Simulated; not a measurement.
# TiHO2 (quartet): PBE, r2SCAN, PBE0, B3LYP, wB97M-V, B2PLYP over vertical spin and charge gaps, def2-SVP

Aim: run TiHO2 (quartet) with these functionals over vertical spin and charge gaps, and hold them against the top wave-function level at the same points.

Computed with an electronic-structure code, Gaussian basis. Level: def2-SVP, all electrons in the functionals, frozen cores in the correlation of double hybrids and RPA.

Plan: PBE, r2SCAN, PBE0, B3LYP, wB97M-V, B2PLYP, at charge 0, quartet; charge 0, doublet; charge 0, sextet; charge 1, triplet; charge 1, quintet.

8 further runs of the same task are left out: 3 for a known fault of the program, 5 set aside as unsound or not needed.

## 1. What is computed

The geometry is a PBE0/def2-TZVP stationary point (not a proven minimum).

4 atoms, charge 0, spin multiplicity 4.

Atoms are counted from 1 here; the program's logs count them from 0.

Bond lengths: Ti1–O2 1.824 Å, Ti1–O3 1.824 Å, Ti1–H4 1.748 Å. Angles: O2–Ti1–O3 116.6°, O2–Ti1–H4 121.7°, O3–Ti1–H4 121.7°.

No dispersion term is added; wB97M-V holds VV10 nonlocal correlation. B3LYP takes the VWN-RPA correlation.

The geometry shown and the zero of energy belong to the point charge 0, quartet. The yardstick, UCCSD(T), and other wave-function levels (R restricted, U unrestricted, valence and pair active spaces) come from earlier runs.

## 2. PBE, charge 0, quartet

File in.yaml:

```yaml
crystal:
  periodic: [false, false, false]
  atoms:
    - {symbol: Ti, position_ang: [0.000000, -0.357557, 0.000000]}
    - {symbol: O, position_ang: [0.000000, 0.601205, -1.551283]}
    - {symbol: O, position_ang: [0.000000, 0.601205, 1.551283]}
    - {symbol: H, position_ang: [0.000000, -2.105922, 0.000000]}
basis:
  gaussian: {orbitals: def2-SVP}
magnetization: {spin_polarized: true, initial_magnetization: 3}
hamiltonian: {xc: {name: PBE}}
output: {orbitals: {seedname: orbitals}}
```

Launch:

```
$ dft run in.yaml --threads 1 --pin off --events-out ev --progress --plain --max-ram 4096MiB --backend cpu
```

The log of the run, cut to the lines that bear on the results:

```text
Functional definition: PBE
  name "PBE"
  cite "Perdew, Burke & Ernzerhof, Phys. Rev. Lett. 77, 3865 (1996) doi:10.1103/PhysRevLett.77.3865"
  parent pbe
[...]
724 factors; their error is unknown
[...]
mean field -27205.74551459 eV, -999.7927069444 hartree, gradient 4.8e-6 eV, S^2 3.763524; 15 other end points of the search recorded, 0 dependent functions left out
reference -27205.74559856 eV, -999.7927100303 hartree; 21, 18 occupied and 43, 46 virtual orbitals, 724 factors
Total energy: -27205.74559856 eV, -999.7927100303 hartree
```

Run time: 27 s. Hardware: 1 thread of AMD EPYC 7R13, shared host.

From the report: ⟨S²⟩ of the determinant 3.764 (pure quartet: 3.75).

## 3. PBE, charge 0, doublet

Edit in.yaml of step 2 so:

```diff
@@ -9,3 +9,3 @@
   gaussian: {orbitals: def2-SVP}
-magnetization: {spin_polarized: true, initial_magnetization: 3}
+magnetization: {spin_polarized: true, initial_magnetization: 1}
 hamiltonian: {xc: {name: PBE}}
```

Launched as before.

The log of the run, cut to the lines that bear on the results:

```text
Functional definition: PBE
  name "PBE"
  cite "Perdew, Burke & Ernzerhof, Phys. Rev. Lett. 77, 3865 (1996) doi:10.1103/PhysRevLett.77.3865"
  parent pbe
[...]
724 factors; their error is unknown
[...]
mean field -27208.19474126 eV, -999.8827143647 hartree, gradient 1.1e-5 eV, S^2 0.774844; 12 other end points of the search recorded, 0 dependent functions left out
reference -27208.19482736 eV, -999.8827175287 hartree; 20, 19 occupied and 44, 45 virtual orbitals, 724 factors
Total energy: -27208.19482736 eV, -999.8827175287 hartree
```

Run time: 14 s. Hardware: 1 thread of AMD EPYC 7R13, shared host.

From the report: ⟨S²⟩ of the determinant 0.775 (pure doublet: 0.75).

From charge 0, quartet: -2.449 eV.

## 4. PBE, charge 0, sextet

Edit in.yaml of step 3 so:

```diff
@@ -9,3 +9,3 @@
   gaussian: {orbitals: def2-SVP}
-magnetization: {spin_polarized: true, initial_magnetization: 1}
+magnetization: {spin_polarized: true, initial_magnetization: 5}
 hamiltonian: {xc: {name: PBE}}
```

The command is unchanged.

The log of the run, cut to the lines that bear on the results:

```text
Functional definition: PBE
  name "PBE"
  cite "Perdew, Burke & Ernzerhof, Phys. Rev. Lett. 77, 3865 (1996) doi:10.1103/PhysRevLett.77.3865"
  parent pbe
[...]
724 factors; their error is unknown
[...]
mean field -27201.66507067 eV, -999.6427533962 hartree, gradient 2.7e-6 eV, S^2 8.758498; 12 other end points of the search recorded, 0 dependent functions left out
reference -27201.66514420 eV, -999.6427560985 hartree; 22, 17 occupied and 42, 47 virtual orbitals, 724 factors
Total energy: -27201.66514420 eV, -999.6427560985 hartree
```

Wall time 24 s (1 thread of AMD EPYC 7R13, shared host).

From the report: ⟨S²⟩ of the determinant 8.758 (pure sextet: 8.75).

From charge 0, quartet: +4.080 eV.

## 5. PBE, charge 1, triplet

Edit in.yaml of step 4 so:

```diff
@@ -9,3 +9,4 @@
   gaussian: {orbitals: def2-SVP}
-magnetization: {spin_polarized: true, initial_magnetization: 5}
+total_charge: 1
+magnetization: {spin_polarized: true, initial_magnetization: 2}
 hamiltonian: {xc: {name: PBE}}
```

Launched as before.

The log of the run, cut to the lines that bear on the results:

```text
Functional definition: PBE
  name "PBE"
  cite "Perdew, Burke & Ernzerhof, Phys. Rev. Lett. 77, 3865 (1996) doi:10.1103/PhysRevLett.77.3865"
  parent pbe
[...]
724 factors; their error is unknown
[...]
mean field -27197.89988792 eV, -999.5043854825 hartree, gradient 2.7e-5 eV, S^2 2.072706; 14 other end points of the search recorded, 0 dependent functions left out
reference -27197.90000217 eV, -999.5043896809 hartree; 20, 18 occupied and 44, 46 virtual orbitals, 724 factors
Total energy: -27197.90000217 eV, -999.5043896809 hartree
```

It took 17 s on 1 thread of AMD EPYC 7R13, shared host.

From the report: ⟨S²⟩ of the determinant 2.073 (pure triplet: 2.00).

From charge 0, quartet: +7.846 eV.

## 6. PBE, charge 1, quintet

Edit in.yaml of step 5 so:

```diff
@@ -10,3 +10,3 @@
 total_charge: 1
-magnetization: {spin_polarized: true, initial_magnetization: 2}
+magnetization: {spin_polarized: true, initial_magnetization: 4}
 hamiltonian: {xc: {name: PBE}}
```

Same command.

The log of the run, cut to the lines that bear on the results:

```text
Functional definition: PBE
  name "PBE"
  cite "Perdew, Burke & Ernzerhof, Phys. Rev. Lett. 77, 3865 (1996) doi:10.1103/PhysRevLett.77.3865"
  parent pbe
[...]
724 factors; their error is unknown
[...]
mean field -27194.97319274 eV, -999.3968314183 hartree, gradient 5.8e-7 eV, S^2 6.037421; 17 other end points of the search recorded, 0 dependent functions left out
reference -27194.97330516 eV, -999.3968355497 hartree; 21, 17 occupied and 43, 47 virtual orbitals, 724 factors
Total energy: -27194.97330516 eV, -999.3968355497 hartree
```

Wall time 39 s (1 thread of AMD EPYC 7R13, shared host).

From the report: ⟨S²⟩ of the determinant 6.037 (pure quintet: 6.00).

From charge 0, quartet: +10.772 eV.

## 7. r2SCAN, charge 0, quartet

Edit in.yaml of step 6 so:

```diff
@@ -9,5 +9,3 @@
   gaussian: {orbitals: def2-SVP}
-total_charge: 1
-magnetization: {spin_polarized: true, initial_magnetization: 4}
-hamiltonian: {xc: {name: PBE}}
-output: {orbitals: {seedname: orbitals}}
+magnetization: {spin_polarized: true, initial_magnetization: 3}
+hamiltonian: {xc: {name: r2SCAN}}
```

Launched as before.

The log of the run, cut to the lines that bear on the results:

```text
Functional definition: r2SCAN
  name "r2SCAN"
  cite "Furness, Kaplan, Ning, Perdew & Sun, J. Phys. Chem. Lett. 11, 8208 (2020) doi:10.1021/acs.jpclett.0c02405"
  cite "Furness, Kaplan, Ning, Perdew & Sun, J. Phys. Chem. Lett. 11, 9248 (2020) doi:10.1021/acs.jpclett.0c03077"
  parent r2scan
[...]
724 factors; their error is unknown
[...]
mean field -27213.12786996 eV, -1000.0640035003 hartree, gradient 2.9e-6 eV, S^2 3.766949; 15 other end points of the search recorded, 0 dependent functions left out
reference -27213.12792409 eV, -1000.0640054896 hartree; 21, 18 occupied and 43, 46 virtual orbitals, 724 factors
Total energy: -27213.12792409 eV, -1000.0640054896 hartree
```

It took 38 s on 1 thread of AMD EPYC 7R13, shared host.

From the report: ⟨S²⟩ of the determinant 3.767 (pure quartet: 3.75).

## 8. r2SCAN, charge 0, doublet

Edit in.yaml of step 7 so:

```diff
@@ -9,3 +9,3 @@
   gaussian: {orbitals: def2-SVP}
-magnetization: {spin_polarized: true, initial_magnetization: 3}
+magnetization: {spin_polarized: true, initial_magnetization: 1}
 hamiltonian: {xc: {name: r2SCAN}}
```

Same command.

The log of the run, cut to the lines that bear on the results:

```text
Functional definition: r2SCAN
  name "r2SCAN"
  cite "Furness, Kaplan, Ning, Perdew & Sun, J. Phys. Chem. Lett. 11, 8208 (2020) doi:10.1021/acs.jpclett.0c02405"
  cite "Furness, Kaplan, Ning, Perdew & Sun, J. Phys. Chem. Lett. 11, 9248 (2020) doi:10.1021/acs.jpclett.0c03077"
  parent r2scan
[...]
724 factors; their error is unknown
[...]
mean field -27215.26057356 eV, -1000.1423789121 hartree, gradient 5.4e-6 eV, S^2 0.806542; 10 other end points of the search recorded, 0 dependent functions left out
reference -27215.26063507 eV, -1000.1423811727 hartree; 20, 19 occupied and 44, 45 virtual orbitals, 724 factors
Total energy: -27215.26063507 eV, -1000.1423811727 hartree
```

Run time: 22 s. Hardware: 1 thread of AMD EPYC 7R13, shared host.

From the report: ⟨S²⟩ of the determinant 0.807 (pure doublet: 0.75).

From charge 0, quartet: -2.133 eV.

## 9. r2SCAN, charge 0, sextet

Edit in.yaml of step 8 so:

```diff
@@ -9,3 +9,3 @@
   gaussian: {orbitals: def2-SVP}
-magnetization: {spin_polarized: true, initial_magnetization: 1}
+magnetization: {spin_polarized: true, initial_magnetization: 5}
 hamiltonian: {xc: {name: r2SCAN}}
```

The command is unchanged.

The log of the run, cut to the lines that bear on the results:

```text
Functional definition: r2SCAN
  name "r2SCAN"
  cite "Furness, Kaplan, Ning, Perdew & Sun, J. Phys. Chem. Lett. 11, 8208 (2020) doi:10.1021/acs.jpclett.0c02405"
  cite "Furness, Kaplan, Ning, Perdew & Sun, J. Phys. Chem. Lett. 11, 9248 (2020) doi:10.1021/acs.jpclett.0c03077"
  parent r2scan
[...]
724 factors; their error is unknown
[...]
mean field -27209.29460948 eV, -999.9231337761 hartree, gradient 4.7e-6 eV, S^2 8.758582; 6 other end points of the search recorded, 0 dependent functions left out
reference -27209.29466494 eV, -999.9231358143 hartree; 22, 17 occupied and 42, 47 virtual orbitals, 724 factors
Total energy: -27209.29466494 eV, -999.9231358143 hartree
```

Run time: 77 s. Hardware: 1 thread of AMD EPYC 7R13, shared host.

From the report: ⟨S²⟩ of the determinant 8.759 (pure sextet: 8.75).

From charge 0, quartet: +3.833 eV.

## 10. r2SCAN, charge 1, triplet

Edit in.yaml of step 9 so:

```diff
@@ -9,3 +9,4 @@
   gaussian: {orbitals: def2-SVP}
-magnetization: {spin_polarized: true, initial_magnetization: 5}
+total_charge: 1
+magnetization: {spin_polarized: true, initial_magnetization: 2}
 hamiltonian: {xc: {name: r2SCAN}}
```

Launched as before.

The log of the run, cut to the lines that bear on the results:

```text
Functional definition: r2SCAN
  name "r2SCAN"
  cite "Furness, Kaplan, Ning, Perdew & Sun, J. Phys. Chem. Lett. 11, 8208 (2020) doi:10.1021/acs.jpclett.0c02405"
  cite "Furness, Kaplan, Ning, Perdew & Sun, J. Phys. Chem. Lett. 11, 9248 (2020) doi:10.1021/acs.jpclett.0c03077"
  parent r2scan
[...]
724 factors; their error is unknown
[...]
mean field -27205.00182096 eV, -999.7653767077 hartree, gradient 2.6e-5 eV, S^2 2.136260; 7 other end points of the search recorded, 0 dependent functions left out
reference -27205.00189269 eV, -999.7653793437 hartree; 20, 18 occupied and 44, 46 virtual orbitals, 724 factors
Total energy: -27205.00189269 eV, -999.7653793437 hartree
```

It took 23 s on 1 thread of AMD EPYC 7R13, shared host.

From the report: ⟨S²⟩ of the determinant 2.136 (pure triplet: 2.00).

From charge 0, quartet: +8.126 eV.

## 11. r2SCAN, charge 1, quintet

Edit in.yaml of step 10 so:

```diff
@@ -10,3 +10,3 @@
 total_charge: 1
-magnetization: {spin_polarized: true, initial_magnetization: 2}
+magnetization: {spin_polarized: true, initial_magnetization: 4}
 hamiltonian: {xc: {name: r2SCAN}}
```

The command is unchanged.

The log of the run, cut to the lines that bear on the results:

```text
Functional definition: r2SCAN
  name "r2SCAN"
  cite "Furness, Kaplan, Ning, Perdew & Sun, J. Phys. Chem. Lett. 11, 8208 (2020) doi:10.1021/acs.jpclett.0c02405"
  cite "Furness, Kaplan, Ning, Perdew & Sun, J. Phys. Chem. Lett. 11, 9248 (2020) doi:10.1021/acs.jpclett.0c03077"
  parent r2scan
[...]
724 factors; their error is unknown
[...]
mean field -27202.43345095 eV, -999.6709908508 hartree, gradient 4.4e-6 eV, S^2 6.022894; 8 other end points of the search recorded, 0 dependent functions left out
reference -27202.43352175 eV, -999.6709934528 hartree; 21, 17 occupied and 43, 47 virtual orbitals, 724 factors
Total energy: -27202.43352175 eV, -999.6709934528 hartree
```

Wall time 65 s (1 thread of AMD EPYC 7R13, shared host).

From the report: ⟨S²⟩ of the determinant 6.023 (pure quintet: 6.00).

From charge 0, quartet: +10.694 eV.

## 12. PBE0, charge 0, quartet

Edit in.yaml of step 11 so:

```diff
@@ -9,4 +9,4 @@
   gaussian: {orbitals: def2-SVP}
-total_charge: 1
-magnetization: {spin_polarized: true, initial_magnetization: 4}
-hamiltonian: {xc: {name: r2SCAN}}
+magnetization: {spin_polarized: true, initial_magnetization: 3}
+hamiltonian: {xc: {name: PBE0}}
+output: {orbitals: {seedname: orbitals}}
```

The command is unchanged.

The log of the run, cut to the lines that bear on the results:

```text
Functional definition: PBE0
  name "PBE0"
  cite "Adamo & Barone, J. Chem. Phys. 110, 6158 (1999) doi:10.1063/1.478522"
  cite "Perdew, Burke & Ernzerhof, Phys. Rev. Lett. 77, 3865 (1996) doi:10.1103/PhysRevLett.77.3865"
  parent pbe
[...]
656 factors; integrals over basis functions are off by at most 1.5e-3 eV
[...]
mean field -27205.60418097 eV, -999.7875130297 hartree, gradient 4.8e-6 eV, S^2 3.763548; 3 other end points of the search recorded, 0 dependent functions left out
reference -27205.60425104 eV, -999.7875156049 hartree; 21, 18 occupied and 43, 46 virtual orbitals, 656 factors
Total energy: -27205.60425104 eV, -999.7875156049 hartree
```

Wall time 7.5 s (1 thread of AMD EPYC 7R13, shared host).

From the report: ⟨S²⟩ of the determinant 3.764 (pure quartet: 3.75).

## 13. PBE0, charge 0, doublet

Edit in.yaml of step 12 so:

```diff
@@ -9,3 +9,3 @@
   gaussian: {orbitals: def2-SVP}
-magnetization: {spin_polarized: true, initial_magnetization: 3}
+magnetization: {spin_polarized: true, initial_magnetization: 1}
 hamiltonian: {xc: {name: PBE0}}
```

The command is unchanged.

The log of the run, cut to the lines that bear on the results:

```text
Functional definition: PBE0
  name "PBE0"
  cite "Adamo & Barone, J. Chem. Phys. 110, 6158 (1999) doi:10.1063/1.478522"
  cite "Perdew, Burke & Ernzerhof, Phys. Rev. Lett. 77, 3865 (1996) doi:10.1103/PhysRevLett.77.3865"
  parent pbe
[...]
656 factors; integrals over basis functions are off by at most 1.5e-3 eV
[...]
mean field -27207.35122791 eV, -999.8517158208 hartree, gradient 9.7e-6 eV, S^2 0.853516; 6 other end points of the search recorded, 0 dependent functions left out
reference -27207.35129703 eV, -999.8517183606 hartree; 20, 19 occupied and 44, 45 virtual orbitals, 656 factors
Total energy: -27207.35129703 eV, -999.8517183606 hartree
```

Wall time 9.5 s (1 thread of AMD EPYC 7R13, shared host).

From the report: ⟨S²⟩ of the determinant 0.854 (pure doublet: 0.75).

From charge 0, quartet: -1.747 eV.

## 14. PBE0, charge 0, sextet

Edit in.yaml of step 13 so:

```diff
@@ -9,3 +9,3 @@
   gaussian: {orbitals: def2-SVP}
-magnetization: {spin_polarized: true, initial_magnetization: 1}
+magnetization: {spin_polarized: true, initial_magnetization: 5}
 hamiltonian: {xc: {name: PBE0}}
```

The command is unchanged.

The log of the run, cut to the lines that bear on the results:

```text
Functional definition: PBE0
  name "PBE0"
  cite "Adamo & Barone, J. Chem. Phys. 110, 6158 (1999) doi:10.1063/1.478522"
  cite "Perdew, Burke & Ernzerhof, Phys. Rev. Lett. 77, 3865 (1996) doi:10.1103/PhysRevLett.77.3865"
  parent pbe
[...]
656 factors; integrals over basis functions are off by at most 1.5e-3 eV
[...]
mean field -27201.95385523 eV, -999.6533660332 hartree, gradient 7.3e-6 eV, S^2 8.755323; 13 other end points of the search recorded, 0 dependent functions left out
reference -27201.95391494 eV, -999.6533682276 hartree; 22, 17 occupied and 42, 47 virtual orbitals, 656 factors
Total energy: -27201.95391494 eV, -999.6533682276 hartree
```

It took 41 s on 1 thread of AMD EPYC 7R13, shared host.

From the report: ⟨S²⟩ of the determinant 8.755 (pure sextet: 8.75).

From charge 0, quartet: +3.650 eV.

## 15. PBE0, charge 1, triplet

Edit in.yaml of step 14 so:

```diff
@@ -9,3 +9,4 @@
   gaussian: {orbitals: def2-SVP}
-magnetization: {spin_polarized: true, initial_magnetization: 5}
+total_charge: 1
+magnetization: {spin_polarized: true, initial_magnetization: 2}
 hamiltonian: {xc: {name: PBE0}}
```

Same command.

The log of the run, cut to the lines that bear on the results:

```text
Functional definition: PBE0
  name "PBE0"
  cite "Adamo & Barone, J. Chem. Phys. 110, 6158 (1999) doi:10.1063/1.478522"
  cite "Perdew, Burke & Ernzerhof, Phys. Rev. Lett. 77, 3865 (1996) doi:10.1103/PhysRevLett.77.3865"
  parent pbe
[...]
656 factors; integrals over basis functions are off by at most 1.5e-3 eV
[...]
mean field -27197.15099203 eV, -999.4768640660 hartree, gradient 2.8e-5 eV, S^2 2.169977; 3 other end points of the search recorded, 0 dependent functions left out
reference -27197.15107947 eV, -999.4768672792 hartree; 20, 18 occupied and 44, 46 virtual orbitals, 656 factors
Total energy: -27197.15107947 eV, -999.4768672792 hartree
```

It took 6.5 s on 1 thread of AMD EPYC 7R13, shared host.

From the report: ⟨S²⟩ of the determinant 2.170 (pure triplet: 2.00).

From charge 0, quartet: +8.453 eV.

## 16. PBE0, charge 1, quintet

Edit in.yaml of step 15 so:

```diff
@@ -10,3 +10,3 @@
 total_charge: 1
-magnetization: {spin_polarized: true, initial_magnetization: 2}
+magnetization: {spin_polarized: true, initial_magnetization: 4}
 hamiltonian: {xc: {name: PBE0}}
```

The command is unchanged.

The log of the run, cut to the lines that bear on the results:

```text
Functional definition: PBE0
  name "PBE0"
  cite "Adamo & Barone, J. Chem. Phys. 110, 6158 (1999) doi:10.1063/1.478522"
  cite "Perdew, Burke & Ernzerhof, Phys. Rev. Lett. 77, 3865 (1996) doi:10.1103/PhysRevLett.77.3865"
  parent pbe
[...]
656 factors; integrals over basis functions are off by at most 1.5e-3 eV
[...]
mean field -27194.92850224 eV, -999.3951890727 hartree, gradient 4.1e-6 eV, S^2 6.019690; 6 other end points of the search recorded, 0 dependent functions left out
reference -27194.92858619 eV, -999.3951921577 hartree; 21, 17 occupied and 43, 47 virtual orbitals, 656 factors
Total energy: -27194.92858619 eV, -999.3951921577 hartree
```

It took 16 s on 1 thread of AMD EPYC 7R13, shared host.

From the report: ⟨S²⟩ of the determinant 6.020 (pure quintet: 6.00).

From charge 0, quartet: +10.676 eV.

## 17. B3LYP, charge 0, quartet

Edit in.yaml of step 16 so:

```diff
@@ -9,5 +9,3 @@
   gaussian: {orbitals: def2-SVP}
-total_charge: 1
-magnetization: {spin_polarized: true, initial_magnetization: 4}
-hamiltonian: {xc: {name: PBE0}}
-output: {orbitals: {seedname: orbitals}}
+magnetization: {spin_polarized: true, initial_magnetization: 3}
+hamiltonian: {xc: {name: B3LYP}}
```

Same command.

The log of the run, cut to the lines that bear on the results:

```text
Functional definition: B3LYP
  name "B3LYP"
  cite "Stephens, Devlin, Chabalowski & Frisch, J. Phys. Chem. 98, 11623 (1994) doi:10.1021/j100096a001"
  cite "Becke, Phys. Rev. A 38, 3098 (1988) doi:10.1103/PhysRevA.38.3098"
  cite "Lee, Yang & Parr, Phys. Rev. B 37, 785 (1988) doi:10.1103/PhysRevB.37.785"
  cite "Vosko, Wilk & Nusair, Can. J. Phys. 58, 1200 (1980) doi:10.1139/p80-159"
[...]
656 factors; integrals over basis functions are off by at most 1.5e-3 eV
[...]
mean field -27216.09829113 eV, -1000.1731644652 hartree, gradient 4.4e-6 eV, S^2 3.766992; 3 other end points of the search recorded, 0 dependent functions left out
reference -27216.09859336 eV, -1000.1731755719 hartree; 21, 18 occupied and 43, 46 virtual orbitals, 656 factors
Total energy: -27216.09859336 eV, -1000.1731755719 hartree
```

It took 6.5 s on 1 thread of AMD EPYC 7R13, shared host.

From the report: ⟨S²⟩ of the determinant 3.767 (pure quartet: 3.75).

## 18. B3LYP, charge 0, doublet

Edit in.yaml of step 17 so:

```diff
@@ -9,3 +9,3 @@
   gaussian: {orbitals: def2-SVP}
-magnetization: {spin_polarized: true, initial_magnetization: 3}
+magnetization: {spin_polarized: true, initial_magnetization: 1}
 hamiltonian: {xc: {name: B3LYP}}
```

Launched as before.

The log of the run, cut to the lines that bear on the results:

```text
Functional definition: B3LYP
  name "B3LYP"
  cite "Stephens, Devlin, Chabalowski & Frisch, J. Phys. Chem. 98, 11623 (1994) doi:10.1021/j100096a001"
  cite "Becke, Phys. Rev. A 38, 3098 (1988) doi:10.1103/PhysRevA.38.3098"
  cite "Lee, Yang & Parr, Phys. Rev. B 37, 785 (1988) doi:10.1103/PhysRevB.37.785"
  cite "Vosko, Wilk & Nusair, Can. J. Phys. 58, 1200 (1980) doi:10.1139/p80-159"
[...]
656 factors; integrals over basis functions are off by at most 1.5e-3 eV
[...]
mean field -27217.99828340 eV, -1000.2429878932 hartree, gradient 5.9e-6 eV, S^2 0.827453; 5 other end points of the search recorded, 0 dependent functions left out
reference -27217.99858293 eV, -1000.2429989005 hartree; 20, 19 occupied and 44, 45 virtual orbitals, 656 factors
Total energy: -27217.99858293 eV, -1000.2429989005 hartree
```

It took 8.5 s on 1 thread of AMD EPYC 7R13, shared host.

From the report: ⟨S²⟩ of the determinant 0.827 (pure doublet: 0.75).

From charge 0, quartet: -1.900 eV.

(Continued in part 2 of 2.)
